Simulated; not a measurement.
**AlIr(100) (Pm-3m bulk, slab 11 Å thick): relaxation and tunnelling images**

The task: relax AlIr(100) (Pm-3m bulk, slab 11 Å thick) and compute the vacuum tail of its states by energy, as an STM tip samples it.

Computed with an electronic-structure code (DFT PBE, scalar-relativistic, plane waves, PAW, unless a step's input says otherwise).

## 1. The system as given

Symmetry: P4mm, No. 99, tetragonal system. The conventional cell has a = 2.995 Å, b = 2.995 Å, c = 27.481 Å, α = 90.00°, β = 90.00°, γ = 90.00°. Ir (site symmetry 4mm) is surrounded by 4 Al at 2.59 Å. Around Al (site symmetry 4mm) lie 8 Ir at 2.59 Å. Ir (site symmetry 4mm) has 8 Al at 2.59 Å as nearest neighbours. Around Al (site symmetry 4mm) lie 4 Ir at 2.59 Å.

Structure file:

```xyz
8
Lattice="2.9946 0.0000 0.0000 0.0000 2.9946 0.0000 0.0000 0.0000 27.4809" Properties=species:S:1:pos:R:3 pbc="T T T"
Ir    1.4973    1.4973    8.5000
Al    0.0000    0.0000    9.9973
Ir    1.4973    1.4973   11.4946
Al    0.0000    0.0000   12.9918
Ir    1.4973    1.4973   14.4891
Al    0.0000    0.0000   15.9864
Ir    1.4973    1.4973   17.4837
Al    0.0000    0.0000   18.9809
```

Slab cut from the bulk at the bulk's listed lattice constants, lower half held.

## 2. Relaxing the atoms

File input.yaml:

```yaml
crystal:
  lattice:
    - [2.99455485, 0.0, 0.0]
    - [0.0, 2.99455485, 0.0]
    - [0.0, 0.0, 27.4809422184]
  atoms:
    - { symbol: Ir, position: [0.5, 0.5, 0.3093052608] }
    - { symbol: Al, position: [0.0, 0.0, 0.3637894764] }
    - { symbol: Ir, position: [0.5, 0.5, 0.4182736817] }
    - { symbol: Al, position: [0.0, 0.0, 0.4727578974] }
    - { symbol: Ir, position: [0.5, 0.5, 0.5272421026] }
    - { symbol: Al, position: [0.0, 0.0, 0.5817263183] }
    - { symbol: Ir, position: [0.5, 0.5, 0.6362105236] }
    - { symbol: Al, position: [0.0, 0.0, 0.6906947392] }
basis:
  ecutwfc: 420.0
  fft_grid_basis: typed
kpoints:
  mp_grid: { grid: [9, 9, 1] }
hamiltonian:
  xc: pbe
  pseudopotentials: { kind: paw }
scf:
  occupations: { method: gaussian, width: 0.1 }
output:
  forces: true
  eigenvalues: true
efield:
  axis: 3
  dipole_correction: true
  ramp_width: 0.04
relax:
  adjacent_minimum: "off"
  f_tol: 0.04
  max_steps: 40
  constraints: [{ sites: [0, 1, 2, 3] }]
```

Started as:

```console
$ dft run input.yaml --threads 1 --pin off --max-ram 2211MiB --backend cpu --events-out ev --progress --plain --runs-dir out
```

The program printed:

```text
Warning: RAYON_NUM_THREADS=1 ignored (pool sized by the plan → 1); use --threads N
Engine: dft, aarch64-unknown-linux-gnu
Pseudopotentials: kind: paw
Pseudopotential: Ir, paw, valence charge 17, recommended cutoff 420 eV (normal), Ir.paw
Pseudopotential: Al, paw, valence charge 3, recommended cutoff 420 eV (normal), Al.paw
Functional definition: PBE
  parameter kappa = 0.804
  parameter beta = 0.06672455060314922
  exchange = pbe_x(kappa = kappa, mu = beta*pi^2/3)
  correlation = pbe_c(beta = beta)
Crystal: 8 atoms, lattice volume = 246.431 Å³
Basis set: ecut = 420 eV, 4675 PW (Γ), exchange–correlation on 48×48×384 points (8 copies of the dense FFT grid, shifted against one another)
Bands: 48, of which v1, the nominal top of the filled ones, is band 40 counted from 1 (39 counted from 0)
Symmetry: 8 space group operations
Space group: P4mm (ITA 99), of the structure as read, at distance tolerance 6.3e-5 Å
k-points: 15 of 81
Non-local potential: Ir, projectors of the file, l = 0: 3, l = 1: 2, l = 2: 2, l = 3: 1
Non-local potential: Al, projectors of the file, l = 0: 2, l = 1: 2, l = 2: 1
PAW form: soft (Blöchl's): semilocal exchange-correlation on the pseudo side does not see the compensation charge
PAW one-centre angular grid: Ir, 590 points (default); XC on 64 Gauss nodes
PAW one-centre angular grid: Al, 110 points (default); XC on 64 Gauss nodes
Initial density: superposition of atomic densities (neutral atoms: chi_scale 0, normalization atom), corrected by the library's trained network
Initial wavefunctions: pseudopotential atomic-orbital guess
Functional: x = pbe(κ = 0.804, μ = 0.2195149727645171), c = pbe(β = 0.06672455060314922)
SCF iter   1: F=—  HF=-49895.192893 eV  |F-HF|=—  |Δ(HF+E_count)|=         —  Δρ=5.79e-3  dr2=2.40e0  ethr=1.77e-3  p=0.038 e·Å  D=2.79e-2 V/Å  ΔV_dip=-0.77 eV  dr2_dipole=1.10e0  V_vac-E_F(+/−)=4.09/4.86 eV  ⟨swp⟩=9.9  Hψ=3698  notcnv=0
efield: sawtooth ramp at fractional position 0.9800 (placed from the atoms, in the widest stretch of the axis that holds none; the zero of the levels goes with the place), width 0.0400; the density the first Hamiltonian is built on has a dipole p = 0.038 e·Å; the dipole correction subtracts the counter field D = 2.79e-2 V/Å, which shifts the + side's vacuum level by -0.77 eV against the − side's; the planar-averaged density in the ramp window peaks in size at 3.4e-5 e/Å³
preconditioner: auto → LDOS  [metal: Δε(μ)=0.020 eV  Ē_g=6.323 eV  σ=0.100 eV  W_gap=0.11  n_scr=46 (ndim 8)  ℏωp=16.4 eV  f_vac=0.487  D(μ)=5.17/eV (n_scr^D=16)  β→1.0]
SCF iter   2: F=—  HF=-49895.146461 eV  |F-HF|=—  |Δ(HF+E_count)|=   4.64e-2  Δρ=3.90e-3  dr2=4.98e-1  ethr=1.77e-3  p=0.042 e·Å  D=3.05e-2 V/Å  ΔV_dip=-0.84 eV  dr2_dipole=3.63e-1  V_vac-E_F(+/−)=4.12/4.96 eV  ⟨swp⟩=1.6  Hψ=863  notcnv=0  defer=23
SCF iter   3: F=—  HF=-49895.139436 eV  |F-HF|=—  |Δ(HF+E_count)|=   7.02e-3  Δρ=1.77e-3  dr2=8.21e-2  ethr=6.23e-4  p=0.037 e·Å  D=2.75e-2 V/Å  ΔV_dip=-0.76 eV  dr2_dipole=1.08e-2  V_vac-E_F(+/−)=4.17/4.93 eV  ⟨swp⟩=1.5  Hψ=702  notcnv=0  defer=32
SCF iter   4: F=—  HF=-49895.137606 eV  |F-HF|=—  |Δ(HF+E_count)|=   1.83e-3  Δρ=1.84e-3  dr2=2.25e-2  ethr=1.03e-4  p=0.037 e·Å  D=2.71e-2 V/Å  ΔV_dip=-0.75 eV  dr2_dipole=4.62e-3  V_vac-E_F(+/−)=4.25/4.99 eV  ⟨swp⟩=2.2  Hψ=974  notcnv=0  defer=32
SCF iter   5: F=—  HF=-49895.135143 eV  |F-HF|=—  |Δ(HF+E_count)|=   2.46e-3  Δρ=8.66e-4  dr2=8.01e-3  ethr=2.81e-5  p=0.035 e·Å  D=2.56e-2 V/Å  ΔV_dip=-0.70 eV  dr2_dipole=2.14e-3  V_vac-E_F(+/−)=4.30/5.01 eV  ⟨swp⟩=2.1  Hψ=1076  notcnv=0  defer=32
SCF iter   6: F=—  HF=-49895.134264 eV  |F-HF|=—  |Δ(HF+E_count)|=   8.79e-4  Δρ=3.89e-4  dr2=2.52e-3  ethr=1.00e-5  p=0.034 e·Å  D=2.51e-2 V/Å  ΔV_dip=-0.69 eV  dr2_dipole=8.04e-4  V_vac-E_F(+/−)=4.33/5.02 eV  ⟨swp⟩=2.9  Hψ=1174  notcnv=0  defer=31
SCF iter   7: F=—  HF=-49895.134075 eV  |F-HF|=—  |Δ(HF+E_count)|=   1.89e-4  Δρ=1.93e-4  dr2=2.73e-4  ethr=3.15e-6  p=0.033 e·Å  D=2.46e-2 V/Å  ΔV_dip=-0.68 eV  dr2_dipole=1.44e-6  V_vac-E_F(+/−)=4.35/5.03 eV  ⟨swp⟩=1.9  Hψ=902  notcnv=0  defer=31
SCF iter   8: F=—  HF=-49895.134129 eV  |F-HF|=—  |Δ(HF+E_count)|=   5.37e-5  Δρ=1.31e-4  dr2=1.11e-4  ethr=3.41e-7  p=0.033 e·Å  D=2.40e-2 V/Å  ΔV_dip=-0.66 eV  dr2_dipole=3.34e-6  V_vac-E_F(+/−)=4.36/5.02 eV  ⟨swp⟩=2.5  Hψ=1122  notcnv=0  defer=31
SCF iter   9: F=-49895.134110 eV  HF=-49895.134116 eV  |F-HF|=6.42e-6  |Δ(HF+E_count)|=   1.27e-5  Δρ=4.03e-5  dr2=1.27e-5  ethr=5.00e-8  p=0.032 e·Å  D=2.38e-2 V/Å  ΔV_dip=-0.66 eV  dr2_dipole=1.01e-8  V_vac-E_F(+/−)=4.37/5.02 eV  ⟨swp⟩=15.4  Hψ=3700  notcnv=0
SCF 1 converged in 9 iterations: F = -49895.134110 eV  dr2 = 1.27e-5
relax step   1: F+E_penalty+E_count = -49895.13410970 eV  Δ(F+E_penalty+E_count) = +0.000e0 eV  max|allowed force component| = 3.861e-1 eV/Å  Δτ_max = 0.0000 Å  (9 SCF iters, dr2 threshold 4.00e-5 eV, accepted)
[... 17 lines left out ...]
relax step   2: F+E_penalty+E_count = -49895.18699280 eV  Δ(F+E_penalty+E_count) = -5.288e-2 eV  max|allowed force component| = 1.195e-1 eV/Å  Δτ_max = 0.1946 Å  (9 SCF iters, dr2 threshold 9.32e-6 eV, accepted)
[... 11 lines left out ...]
relax step   3: F+E_penalty+E_count = -49895.18823193 eV  Δ(F+E_penalty+E_count) = -1.239e-3 eV  max|allowed force component| = 7.615e-2 eV/Å  Δτ_max = 0.0110 Å  (8 SCF iters, accepted)
[... 16 lines left out ...]
relax step   4: F+E_penalty+E_count = -49895.18880762 eV  Δ(F+E_penalty+E_count) = -5.757e-4 eV  max|allowed force component| = 1.830e-2 eV/Å  Δτ_max = 0.0112 Å  (11 SCF iters, accepted)
SCF converged after 11 iterations
Free energy (F): -49895.188808 eV
Harris-Foulkes:  -49895.188808 eV  (|F-HF|=3.30e-9)
Internal energy: -49895.163233 eV  (E = F + TS)
E sigma→0 (E₀):  -49895.176021 eV
Entropy (-TS):   -0.025574 eV (-3.197 meV/atom)
Fermi energy:    5.502896 eV
Dipole field:    D = 0.022996 V/Å  (p = 0.031317 e·Å, saw-weighted, corrected)
Work function:   Φ+ = 4.3814 eV   Φ− = 5.0134 eV
Levels:          The Fermi level and band energies are counted from a zero that moves with the ramp; work functions are not
--- Per-component energies (eV) ---
  E_band       = -1657.545194
  E_kinetic    = 2596.237763
  E_local      = -99981.618908  (includes V_loc(G=0)·N_el)
  E_nonlocal   = 331.394874
  E_hartree    = 48829.986442
  E_xc         = -1233.602552
  E_vxc        = -1319.661123  (∫ρ·V_xc dr)
  E_paw        = -38764.616396  (= ΣΔE_a)
  E_vpaw       = -944.736540  (= ΣTr[D̂ρ^β])
  E_aug_tail   = 0.000243  (compensation charges beyond the density's cutoff)
  E_efield     = 0.000360  (sawtooth field / dipole correction)
  E_vefield    = 0.868524  (∫n·V_field dr)
  E_ewald      = 38327.054941
  E_smearing   = -0.025574  (= −TS)
  E_closure    = 0.000000  (closes the sum)
  Σ components = -49895.188808   (vs F -49895.188808, Δ=0.00e0)
--- Forces (eV/Å), atoms counted from 1 ---
  atom   1  Ir     0.00000000     0.00000000     1.18095478
  atom   2  Al    -0.00000000     0.00000000    -1.73823743
  atom   3  Ir     0.00000000     0.00000000     0.42476474
  atom   4  Al     0.00000000    -0.00000000     0.12582339
  atom   5  Ir    -0.00000000     0.00000000    -0.00720815
  atom   6  Al     0.00000000     0.00000000     0.01830330
  atom   7  Ir    -0.00000000     0.00000000    -0.00488302
  atom   8  Al     0.00000000    -0.00000000     0.00047818
  max |Σ_I F_I| component: 4.21e-6 eV/Å
--- Band table (eV; the first three rows and the last of 15) ---
  k-point 0: bands = ["-86.8813", "-86.7854", "-86.7618", "-85.6630", "-43.7936", "-43.7936", "-43.7488", "-43.6982", "-43.6632", "-43.6481", "-43.6481", "-43.6296", "-43.6296", "-42.6093", "-42.4818", "-42.4818", "-5.9590", "-5.1695", "-3.9555", "-2.2339", "-1.0185", "0.0331", "0.2138", "0.2717", "0.3942", "0.7065", "1.2682", "2.0915", "2.5036", "2.5036", "3.0053", "3.0053", "3.6365", "3.6365", "4.1482", "4.2268", "4.3627", "4.8470", "4.8470", "4.9054", "5.0034", "5.7546", "6.2086", "7.5249", "9.1258", "9.6181", "10.4415", "10.6540"]
[... 3 lines left out ...]
--- Relaxed structure (4 steps of the walk, 4 accepted, 0 SCFs on fresh bases) ---
  F+E_penalty+E_count = -49895.18880762 eV   max|allowed force component| = 1.830e-2 eV/Å
  atoms:
    - { symbol: Ir, position: [0.49999999999999994, 0.49999999999999994, 0.3093052608] }
    - { symbol: Al, position: [0.0, 0.0, 0.3637894764] }
    - { symbol: Ir, position: [0.49999999999999994, 0.49999999999999994, 0.4182736817] }
    - { symbol: Al, position: [0.0, 0.0, 0.4727578974] }
    - { symbol: Ir, position: [0.49999999999999994, 0.49999999999999994, 0.5285193219373228] }
    - { symbol: Al, position: [4.625724512092193e-18, -1.6721743652171916e-32, 0.5843206896477552] }
    - { symbol: Ir, position: [0.49999999999999994, 0.49999999999999994, 0.6422762390872743] }
    - { symbol: Al, position: [1.17215543985014e-17, 0.0, 0.6972688585197158] }
```

Run time: 2.6 min. Hardware: 1 thread of Arm Neoverse N1, shared host; peak memory 0.48 GiB.

Relaxation path:

```csv
step,E - E(step 1) (eV/cell),largest force component (eV/Å)
1,0.0000,0.3861
2,-0.0529,0.1195
3,-0.0541,0.0761
4,-0.0547,0.0183
```

Step 1 is the start.

The cell repeats along c, and a dipole correction in the vacuum removes the field between the copies.

Atoms 1, 2, 3, 4 (counted from 1; the input counts from 0) are held at their places.

From the log: work function 4.38 eV (top face), 5.01 eV (bottom face); dipole along +c 0.031 e·Å per cell.

(Part 1 of 2 ends here.)
